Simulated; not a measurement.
# MgH2: single points about a listed cell, part 2 of 2

Aim: see how energy, forces, stress and gap of MgH2 answer to swapped elements, distortions that keep the symmetry, other functionals. Nothing is relaxed unless a step says so.

DFT PBEsol, scalar-relativistic, plane waves, PAW. Earlier steps stand in the parts before.

## Step 5: Can this result be trusted?

The program finished normally, with warnings (seeded moment not kept). Its log warns: «the starting moments were not kept: the SCF closed with an absolute magnetisation of 2.4e-6 μB, where they sum to 7 μB in size (3 sites) ...»

The suspect setting: magnetization.spin_polarized is true; magnetization.initial_magnetization is 7. What could go wrong: unrealistic starting moment. The run ends with a total moment of 0.00 μB. Here it did no harm, as the sound run's energy shows (within 1 meV an atom).

The way back: delete magnetization.spin_polarized and magnetization.initial_magnetization (the default then holds).

| run | ending | energy change | pressure (GPa) | gap (eV) | force (eV/Å) | cycles | time |
| --- | --- | --- | --- | --- | --- | --- | --- |
| step 3 | converged | 0 | 21.1 | 0.00 | 0.00 | 6 | 8.6 s |
| altered | converged | 0.0 meV/atom | 21.1 | 0.00 | 0.00 | 16 | 31 s |

With the changed spin polarisation the energy stays within 0.5 meV/atom: no moment survives, so both runs end on the same non-magnetic state.

## Step 6: Functional and cell changed: r2SCAN

The change: strain xx, yy, zz, yz, xz, xy = -0.7, -0.7, -0.7, +0.0, +0.0, +0.0 %.

Contents of input.yaml:

```yaml
crystal:
  lattice:
    - [0.0, 2.3648282886, 2.3648282886]
    - [2.3648282886, 0.0, 2.3648282886]
    - [2.3648282886, 2.3648282886, 0.0]
  atoms:
    - { symbol: Mg, position: [0.0, 0.0, 0.0] }
    - { symbol: H, position: [0.75, 0.75, 0.75] }
    - { symbol: H, position: [0.25, 0.25, 0.25] }
basis:
  ecutwfc: 500
kpoints:
  mp_grid: { grid: [16, 16, 16] }
hamiltonian:
  xc: r2scan
scf:
  occupations: { method: gaussian, width: 0.1 }
output:
  forces: true
  stress: true
  eigenvalues: true
```

On the command line:

```sh
$ dft run input.yaml --threads 1 --pin off --max-ram 1331MiB --backend cpu --events-out ev --progress --plain --runs-dir out
```

What it wrote:

```text
Warning: RAYON_NUM_THREADS=1 ignored (pool sized by the plan → 1); use --threads N
Engine: dft, x86_64-unknown-linux-gnu
Pseudopotentials: kind: paw
Pseudopotential: Mg, paw, valence charge 10, recommended cutoff 500 eV (meta_gga), Mg.paw
Pseudopotential: H, paw, valence charge 1, recommended cutoff 500 eV (meta_gga), H.paw
Functional definition: r2SCAN
  parameter k0 = 0.174
  parameter k1 = 0.065
  parameter a1 = 4.9479
  exchange = r2scan_x(k0 = k0, k1 = k1, a1 = a1)
  correlation = r2scan_c
Crystal: 3 atoms, lattice volume = 26.450 Å³
Basis set: ecut = 500 eV, 645 PW (Γ), exchange–correlation on 100×100×100 points (64 copies of the dense FFT grid, shifted against one another)
Bands: 10, of which v1, the nominal top of the filled ones, is band 6 counted from 1 (5 counted from 0)
Symmetry: 48 space group operations
Space group: Fm-3m (ITA 225), of the structure as read, at distance tolerance 3.0e-5 Å
k-points: 145 of 4096
Non-local potential: Mg, projectors of the file, l = 0: 3, l = 1: 2, l = 2: 1
Non-local potential: H, projectors of the file, l = 0: 2, l = 1: 1
PAW form: soft (Blöchl's): semilocal exchange-correlation on the pseudo side does not see the compensation charge
PAW frozen core: Mg, regenerated for the run's functional (the file was generated under x = pbe(κ = 0.804, μ = 0.2195149727645171), c = pbe(β = 0.06672455060314922))
PAW one-centre angular grid: Mg, 302 points (default); XC on 224 Gauss nodes
PAW one-centre angular grid: H, 302 points (default); XC on 160 Gauss nodes
Initial density: superposition of atomic densities (neutral atoms: chi_scale 0, normalization atom), corrected by the library's trained network
Initial wavefunctions: pseudopotential atomic-orbital guess
Functional: x = r2scan, c = r2scan; τ floored in thin density (d = 2e-4 eV/Å³)
SCF iter   1: F=—  HF=-1958.719752 eV  |F-HF|=—  |Δ(HF+E_count)|=         —  Δρ=1.01e-2  dr2=1.67e-2  dr2_τ=5.69e-3  ethr=1.77e-3  ⟨swp⟩=5.1  Hψ=9422  notcnv=0
preconditioner: auto → none  [insulator: Δε(μ)=0.100 eV  Ē_g=12.506 eV  σ=0.100 eV  W_gap=0.50  n_scr=8 (ndim 8)  ℏωp=14.4 eV  f_vac=0.000  D(μ)=0.15/eV (n_scr^D=0)  ε∞_Penn≈2.3]
SCF iter   2: F=—  HF=-1958.758083 eV  |F-HF|=—  |Δ(HF+E_count)|=   3.83e-2  Δρ=5.40e-3  dr2=6.53e-3  dr2_τ=8.01e-5  ethr=1.40e-4  ⟨swp⟩=3.0  Hψ=4058  notcnv=0  defer=2
SCF iter   3: F=—  HF=-1958.758052 eV  |F-HF|=—  |Δ(HF+E_count)|=   3.13e-5  Δρ=1.91e-3  dr2=7.32e-4  dr2_τ=1.05e-5  ethr=5.44e-5  ⟨swp⟩=2.0  Hψ=2311  notcnv=0  defer=2
SCF iter   4: F=—  HF=-1958.757928 eV  |F-HF|=—  |Δ(HF+E_count)|=   1.23e-4  Δρ=5.61e-4  dr2=5.80e-5  dr2_τ=1.36e-6  ethr=6.10e-6  ⟨swp⟩=2.5  Hψ=2071  notcnv=0  defer=2
SCF iter   5: F=—  HF=-1958.757925 eV  |F-HF|=—  |Δ(HF+E_count)|=   3.80e-6  Δρ=1.70e-4  dr2=7.22e-6  dr2_τ=6.48e-8  ethr=4.83e-7  ⟨swp⟩=2.0  Hψ=1738  notcnv=0  defer=2
SCF iter   6: F=—  HF=-1958.757925 eV  |F-HF|=—  |Δ(HF+E_count)|=   7.95e-7  Δρ=5.43e-5  dr2=7.26e-7  dr2_τ=6.62e-9  ethr=6.02e-8  ⟨swp⟩=2.0  Hψ=1706  notcnv=0  defer=2
SCF iter   7: F=-1958.757925 eV  HF=-1958.757925 eV  |F-HF|=2.54e-9  |Δ(HF+E_count)|=   4.94e-8  Δρ=6.76e-6  dr2=1.18e-8  dr2_τ=1.05e-10  ethr=8.33e-10  ⟨swp⟩=5.4  Hψ=6499  notcnv=0
SCF 1 converged in 7 iterations: F = -1958.757925 eV  dr2 = 1.18e-8
SCF converged after 7 iterations
Free energy (F): -1958.757925 eV
Harris-Foulkes:  -1958.757925 eV  (|F-HF|=2.54e-9)
Internal energy: -1958.757089 eV  (E = F + TS)
E sigma→0 (E₀):  -1958.757507 eV
Entropy (-TS):   -0.000836 eV (-0.279 meV/atom)
Fermi energy:    6.066386 eV
--- Per-component energies (eV) ---
  E_band       = -377.181451
  E_kinetic    = 105.386656
  E_local      = -1635.428734  (includes V_loc(G=0)·N_el)
  E_nonlocal   = 98.252804
  E_hartree    = 581.264060
  E_xc         = -46.562077
  E_vxc        = -66.259045  (∫ρ·V_xc dr)
  E_paw        = -297.595006  (= ΣΔE_a)
  E_vpaw       = -45.315105  (= ΣTr[D̂ρ^β])
  E_aug_tail   = -0.000837  (compensation charges beyond the density's cutoff)
  E_vtau       = 3.653661  (kinetic-family band-sum trace: ∫τ·v_τ [+ j·A + Jᵃ·Aᵃ] dr)
  E_ewald      = -764.047747
  E_core_change = -0.026208  (= ΣΔE_core)
  E_smearing   = -0.000836  (= −TS)
  E_closure    = 0.000000  (closes the sum)
  Σ components = -1958.757925   (vs F -1958.757925, Δ=0.00e0)
--- Forces (eV/Å), atoms counted from 1 ---
  atom   1  Mg    -0.00000000     0.00000000    -0.00000000
  atom   2  H      0.00000000    -0.00000000     0.00000000
  atom   3  H      0.00000000     0.00000000     0.00000000
  max |Σ_I F_I| component: 1.02e-20 eV/Å
--- Stress (GPa, compression-positive) ---
       -0.129507       0.000000       0.000000
        0.000000      -0.129507       0.000000
        0.000000       0.000000      -0.129507
  P = ⅓ Tr σ = -0.1295 GPa (-1.295 kbar)
--- Band table (eV; the first three rows and the last of 145) ---
  k-point 0: bands = ["-73.6110", "-38.7028", "-38.7028", "-38.7028", "-4.6405", "6.7055", "15.6353", "15.6353", "15.6353", "18.9726"]
  k-point 1: bands = ["-73.6110", "-38.7036", "-38.7030", "-38.7030", "-4.5654", "6.5298", "15.2990", "15.5442", "15.5442", "19.0303"]
  k-point 2: bands = ["-73.6108", "-38.7059", "-38.7033", "-38.7033", "-4.3410", "6.0230", "14.6207", "15.3400", "15.3400", "18.2735"]
  k-point 144: bands = ["-73.6091", "-38.7168", "-38.7168", "-38.7105", "1.0372", "1.0372", "7.1267", "7.8815", "16.3292", "16.3292"]
```

It took 13 s on 1 thread of an x86-64 CPU, shared host; peak memory 0.41 GiB.

## Step 7: A change within the space group

Against the listed cell: strain xx, yy, zz, yz, xz, xy = +2.7, +2.7, +2.7, +0.0, +0.0, +0.0 %.

Contents of input.yaml:

```yaml
crystal:
  lattice:
    - [0.0, 2.4452131162, 2.4452131162]
    - [2.4452131162, 0.0, 2.4452131162]
    - [2.4452131162, 2.4452131162, 0.0]
  atoms:
    - { symbol: Mg, position: [0.0, 0.0, 0.0] }
    - { symbol: H, position: [0.75, 0.75, 0.75] }
    - { symbol: H, position: [0.25, 0.25, 0.25] }
basis:
  ecutwfc: 420
kpoints:
  mp_grid: { grid: [16, 16, 16] }
hamiltonian:
  xc: pbesol
scf:
  occupations: { method: gaussian, width: 0.1 }
output:
  forces: true
  stress: true
  eigenvalues: true
```

On the command line:

```sh
$ dft run input.yaml --threads 1 --pin off --max-ram 1331MiB --backend cpu --events-out ev --progress --plain --runs-dir out
```

What it wrote:

```text
Warning: RAYON_NUM_THREADS=1 ignored (pool sized by the plan → 1); use --threads N
[... 2 set-up lines as earlier in the session ...]
Pseudopotential: Mg, paw, valence charge 10, recommended cutoff 420 eV (normal), Mg.paw
[... 4 set-up lines as earlier in the session ...]
Crystal: 3 atoms, lattice volume = 29.240 Å³
Basis set: ecut = 420 eV, 537 PW (Γ), exchange–correlation on 48×48×48 points (8 copies of the dense FFT grid, shifted against one another)
Bands: 10, of which v1, the nominal top of the filled ones, is band 6 counted from 1 (5 counted from 0)
[... 1 set-up line as earlier in the session ...]
Space group: Fm-3m (ITA 225), of the structure as read, at distance tolerance 3.1e-5 Å
k-points: 145 of 4096
[... 3 set-up lines as earlier in the session ...]
PAW frozen core: Mg, regenerated for the run's functional, and the local potential with it (the file was generated under x = pbe(κ = 0.804, μ = 0.2195149727645171), c = pbe(β = 0.06672455060314922))
PAW one-centre angular grid: Mg, 110 points (default); XC on 64 Gauss nodes
[... 4 set-up lines as earlier in the session ...]
SCF iter   1: F=—  HF=-1943.573998 eV  |F-HF|=—  |Δ(HF+E_count)|=         —  Δρ=4.80e-3  dr2=4.46e-3  ethr=1.77e-3  ⟨swp⟩=5.0  Hψ=9186  notcnv=0
preconditioner: auto → none  [insulator: Δε(μ)=0.096 eV  Ē_g=10.804 eV  σ=0.100 eV  W_gap=0.50  n_scr=8 (ndim 8)  ℏωp=13.7 eV  f_vac=0.003  D(μ)=0.30/eV (n_scr^D=0)  ε∞_Penn≈2.6]
SCF iter   2: F=—  HF=-1943.572421 eV  |F-HF|=—  |Δ(HF+E_count)|=   1.58e-3  Δρ=1.60e-3  dr2=5.11e-4  ethr=3.72e-5  ⟨swp⟩=1.1  Hψ=2642  notcnv=0
SCF iter   3: F=—  HF=-1943.572306 eV  |F-HF|=—  |Δ(HF+E_count)|=   1.15e-4  Δρ=1.50e-4  dr2=3.72e-6  ethr=4.25e-6  ⟨swp⟩=2.4  Hψ=2227  notcnv=0
SCF iter   4: F=—  HF=-1943.572273 eV  |F-HF|=—  |Δ(HF+E_count)|=   3.27e-5  Δρ=1.92e-5  dr2=3.88e-8  ethr=3.10e-8  ⟨swp⟩=2.4  Hψ=2288  notcnv=0
iter 5 did not close the SCF: its close was put off for the readings that it lacked (scf_convergence_deferred on its scf_iter line)
SCF iter   5: F=-1943.572273 eV  HF=-1943.572273 eV  |F-HF|=7.07e-10  |Δ(HF+E_count)|=   3.89e-8  Δρ=2.56e-6  dr2=1.47e-9  ethr=3.23e-10  ⟨swp⟩=2.0  Hψ=2093  notcnv=0
SCF iter   6: F=-1943.572273 eV  HF=-1943.572273 eV  |F-HF|=3.12e-11  |Δ(HF+E_count)|=  3.25e-10  Δρ=4.03e-7  dr2=2.26e-11  ethr=1.23e-11  ⟨swp⟩=2.0  Hψ=4451  notcnv=0
SCF 1 converged in 6 iterations: F = -1943.572273 eV  dr2 = 2.26e-11
SCF converged after 6 iterations
Free energy (F): -1943.572273 eV
Harris-Foulkes:  -1943.572273 eV  (|F-HF|=3.12e-11)
Internal energy: -1943.570689 eV  (E = F + TS)
E sigma→0 (E₀):  -1943.571481 eV
Entropy (-TS):   -0.001584 eV (-0.528 meV/atom)
Fermi energy:    4.945245 eV
--- Per-component energies (eV) ---
  E_band       = -370.260735
  E_kinetic    = 102.791506
  E_local      = -1671.530240  (includes V_loc(G=0)·N_el)
  E_nonlocal   = 98.290531
  E_hartree    = 594.558165
  E_xc         = -46.353311
  E_vxc        = -60.240981  (∫ρ·V_xc dr)
  E_paw        = -282.453756  (= ΣΔE_a)
  E_vpaw       = -28.685700  (= ΣTr[D̂ρ^β])
  E_aug_tail   = -0.002285  (compensation charges beyond the density's cutoff)
  E_ewald      = -738.930163
  E_core_change = 0.058862  (= ΣΔE_core)
  E_smearing   = -0.001584  (= −TS)
  E_closure    = -0.000000  (closes the sum)
  Σ components = -1943.572273   (vs F -1943.572273, Δ=0.00e0)
--- Forces (eV/Å), atoms counted from 1 ---
  atom   1  Mg    -0.00000000     0.00000000     0.00000000
  atom   2  H      0.00000000     0.00000000     0.00000000
  atom   3  H      0.00000000    -0.00000000     0.00000000
  max |Σ_I F_I| component: 4.97e-20 eV/Å
--- Stress (GPa, compression-positive) ---
       -5.218786       0.000000      -0.000000
       -0.000000      -5.218786      -0.000000
        0.000000       0.000000      -5.218786
  P = ⅓ Tr σ = -5.2188 GPa (-52.188 kbar)
--- Band table (eV; the first three rows and the last of 145) ---
  k-point 0: bands = ["-71.2344", "-38.1690", "-38.1690", "-38.1690", "-4.4928", "5.8915", "13.9238", "13.9238", "13.9238", "16.0441"]
  k-point 1: bands = ["-71.2344", "-38.1695", "-38.1691", "-38.1691", "-4.4247", "5.7378", "13.4467", "13.7875", "13.7875", "16.2954"]
  k-point 2: bands = ["-71.2343", "-38.1710", "-38.1693", "-38.1693", "-4.2211", "5.2894", "12.6452", "13.5128", "13.5128", "15.7645"]
  k-point 144: bands = ["-71.2332", "-38.1781", "-38.1781", "-38.1741", "0.7859", "0.7859", "5.9433", "6.1507", "14.1672", "14.1672"]
```

Wall time 5.6 s (1 thread of an x86-64 CPU, shared host); peak memory 0.33 GiB.

## Step 8: Changing settings: n_extra_bands 2

Changes to input.yaml since step 7:

```diff
@@ -17,5 +17,6 @@
   occupations: { method: gaussian, width: 0.1 }
+  n_extra_bands: 2
 output:
   forces: true
+  eigenvalues: true
   stress: true
-  eigenvalues: true
```

On the command line:

```sh
$ dft run input.yaml --threads 1 --pin off --max-ram 1331MiB --backend cpu --events-out ev --progress --plain --runs-dir out
```

What it wrote:

```text
Warning: RAYON_NUM_THREADS=1 ignored (pool sized by the plan → 1); use --threads N
scf.n_extra_bands = 2 over 6 filled bands (N_el = 12.0): the run solves 8 bands
[... 7 set-up lines as earlier in the session ...]
Crystal: 3 atoms, lattice volume = 29.240 Å³
Basis set: ecut = 420 eV, 537 PW (Γ), exchange–correlation on 48×48×48 points (8 copies of the dense FFT grid, shifted against one another)
Bands: 8, of which v1, the nominal top of the filled ones, is band 6 counted from 1 (5 counted from 0)
[... 2 set-up lines as earlier in the session ...]
k-points: 145 of 4096
[... 9 set-up lines as earlier in the session ...]
SCF iter   1: F=—  HF=-1943.573744 eV  |F-HF|=—  |Δ(HF+E_count)|=         —  Δρ=4.76e-3  dr2=4.39e-3  ethr=1.77e-3  ⟨swp⟩=5.0  Hψ=7444  notcnv=0
preconditioner: auto → none  [insulator: Δε(μ)=0.096 eV  Ē_g=8.576 eV  σ=0.100 eV  W_gap=0.50  n_scr=8 (ndim 8)  ℏωp=13.7 eV  f_vac=0.003  D(μ)=0.30/eV (n_scr^D=0)  ε∞_Penn≈3.6]
SCF iter   2: F=—  HF=-1943.572423 eV  |F-HF|=—  |Δ(HF+E_count)|=   1.32e-3  Δρ=1.63e-3  dr2=5.29e-4  ethr=3.66e-5  ⟨swp⟩=1.5  Hψ=2425  notcnv=0
SCF iter   3: F=—  HF=-1943.572306 eV  |F-HF|=—  |Δ(HF+E_count)|=   1.17e-4  Δρ=1.43e-4  dr2=3.34e-6  ethr=4.41e-6  ⟨swp⟩=3.0  Hψ=2006  notcnv=0
SCF iter   4: F=—  HF=-1943.572273 eV  |F-HF|=—  |Δ(HF+E_count)|=   3.30e-5  Δρ=2.93e-5  dr2=1.80e-7  ethr=2.78e-8  ⟨swp⟩=2.7  Hψ=2079  notcnv=0
iter 5 did not close the SCF: its close was put off for the readings that it lacked (scf_convergence_deferred on its scf_iter line)
SCF iter   5: F=-1943.572273 eV  HF=-1943.572273 eV  |F-HF|=3.85e-10  |Δ(HF+E_count)|=   6.49e-8  Δρ=3.87e-6  dr2=2.06e-9  ethr=1.50e-9  ⟨swp⟩=2.0  Hψ=1427  notcnv=0
SCF iter   6: F=-1943.572273 eV  HF=-1943.572273 eV  |F-HF|=4.43e-11  |Δ(HF+E_count)|=  4.35e-10  Δρ=6.61e-7  dr2=6.79e-11  ethr=1.71e-11  ⟨swp⟩=1.0  Hψ=3795  notcnv=0
the search or the solves at the SCF's close seem to have found levels that the self-consistency loop had missed (the run counts 1). By its estimate they hold under 1e-12 electrons; where the run keeps them, the occupations were computed again with them
SCF 1 converged in 6 iterations: F = -1943.572273 eV  dr2 = 6.79e-11
SCF converged after 6 iterations
Free energy (F): -1943.572273 eV
Harris-Foulkes:  -1943.572273 eV  (|F-HF|=4.43e-11)
Internal energy: -1943.570689 eV  (E = F + TS)
E sigma→0 (E₀):  -1943.571481 eV
Entropy (-TS):   -0.001584 eV (-0.528 meV/atom)
Fermi energy:    4.945248 eV
--- Per-component energies (eV) ---
  E_band       = -370.261063
  E_kinetic    = 102.791455
  E_local      = -1671.530407  (includes V_loc(G=0)·N_el)
  E_nonlocal   = 98.290566
  E_hartree    = 594.558293
  E_xc         = -46.353295
  E_vxc        = -60.240959  (∫ρ·V_xc dr)
  E_paw        = -282.453717  (= ΣΔE_a)
  E_vpaw       = -28.685785  (= ΣTr[D̂ρ^β])
  E_aug_tail   = -0.002285  (compensation charges beyond the density's cutoff)
  E_ewald      = -738.930163
  E_core_change = 0.058862  (= ΣΔE_core)
  E_smearing   = -0.001584  (= −TS)
  E_closure    = 0.000000  (closes the sum)
  Σ components = -1943.572273   (vs F -1943.572273, Δ=0.00e0)
--- Forces (eV/Å), atoms counted from 1 ---
  atom   1  Mg     0.00000000     0.00000000     0.00000000
  atom   2  H      0.00000000    -0.00000000    -0.00000000
  atom   3  H      0.00000000    -0.00000000    -0.00000000
  max |Σ_I F_I| component: 4.07e-20 eV/Å
--- Stress (GPa, compression-positive) ---
       -5.218793       0.000000      -0.000000
       -0.000000      -5.218793       0.000000
        0.000000      -0.000000      -5.218793
  P = ⅓ Tr σ = -5.2188 GPa (-52.188 kbar)
--- Band table (eV; the first three rows and the last of 145) ---
  k-point 0: bands = ["-71.2344", "-38.1690", "-38.1690", "-38.1690", "-4.4928", "5.8915", "13.9238", "13.9238"]
  k-point 1: bands = ["-71.2344", "-38.1695", "-38.1691", "-38.1691", "-4.4247", "5.7378", "13.4467", "13.7875"]
  k-point 2: bands = ["-71.2343", "-38.1710", "-38.1693", "-38.1693", "-4.2211", "5.2894", "12.6452", "13.5128"]
  k-point 144: bands = ["-71.2333", "-38.1781", "-38.1781", "-38.1741", "0.7859", "0.7859", "5.9433", "6.1507"]
```

It took 6.9 s on 1 thread of an x86-64 CPU, shared host; peak memory 0.33 GiB.

| run | ending | energy change | pressure (GPa) | gap (eV) | force (eV/Å) | cycles | time |
| --- | --- | --- | --- | --- | --- | --- | --- |
| step 7 | converged | 0 | -5.2 | 0.00 | 0.00 | 6 | 5.6 s |
| variant | converged | 0.0 meV/atom | -5.2 | 0.00 | 0.00 | 6 | 6.9 s |

Energy and cycle count are those of the reference, so the change (band count) left the result and the number of cycles as they were.

## Step 9: Results

What follows sums up all 2 parts.

```
step                                                case  energy (meV/atom)  pressure (GPa)  largest force (eV/Å)  gap on the mesh (eV)
   3  substitution of an element, cell strained: Mg → Cd                n/a            21.1                  0.00                  0.00
   6                 functional and cell changed: r2SCAN                n/a            -0.1                  0.00                  0.00
   7                     a change within the space group               +0.0            -5.2                  0.00                  0.00
```

Energies are counted from step 7, with the smearing taken to zero. Other atoms or functionals have another zero of energy (n/a). A gap of 0.00 means none on the mesh at this level.
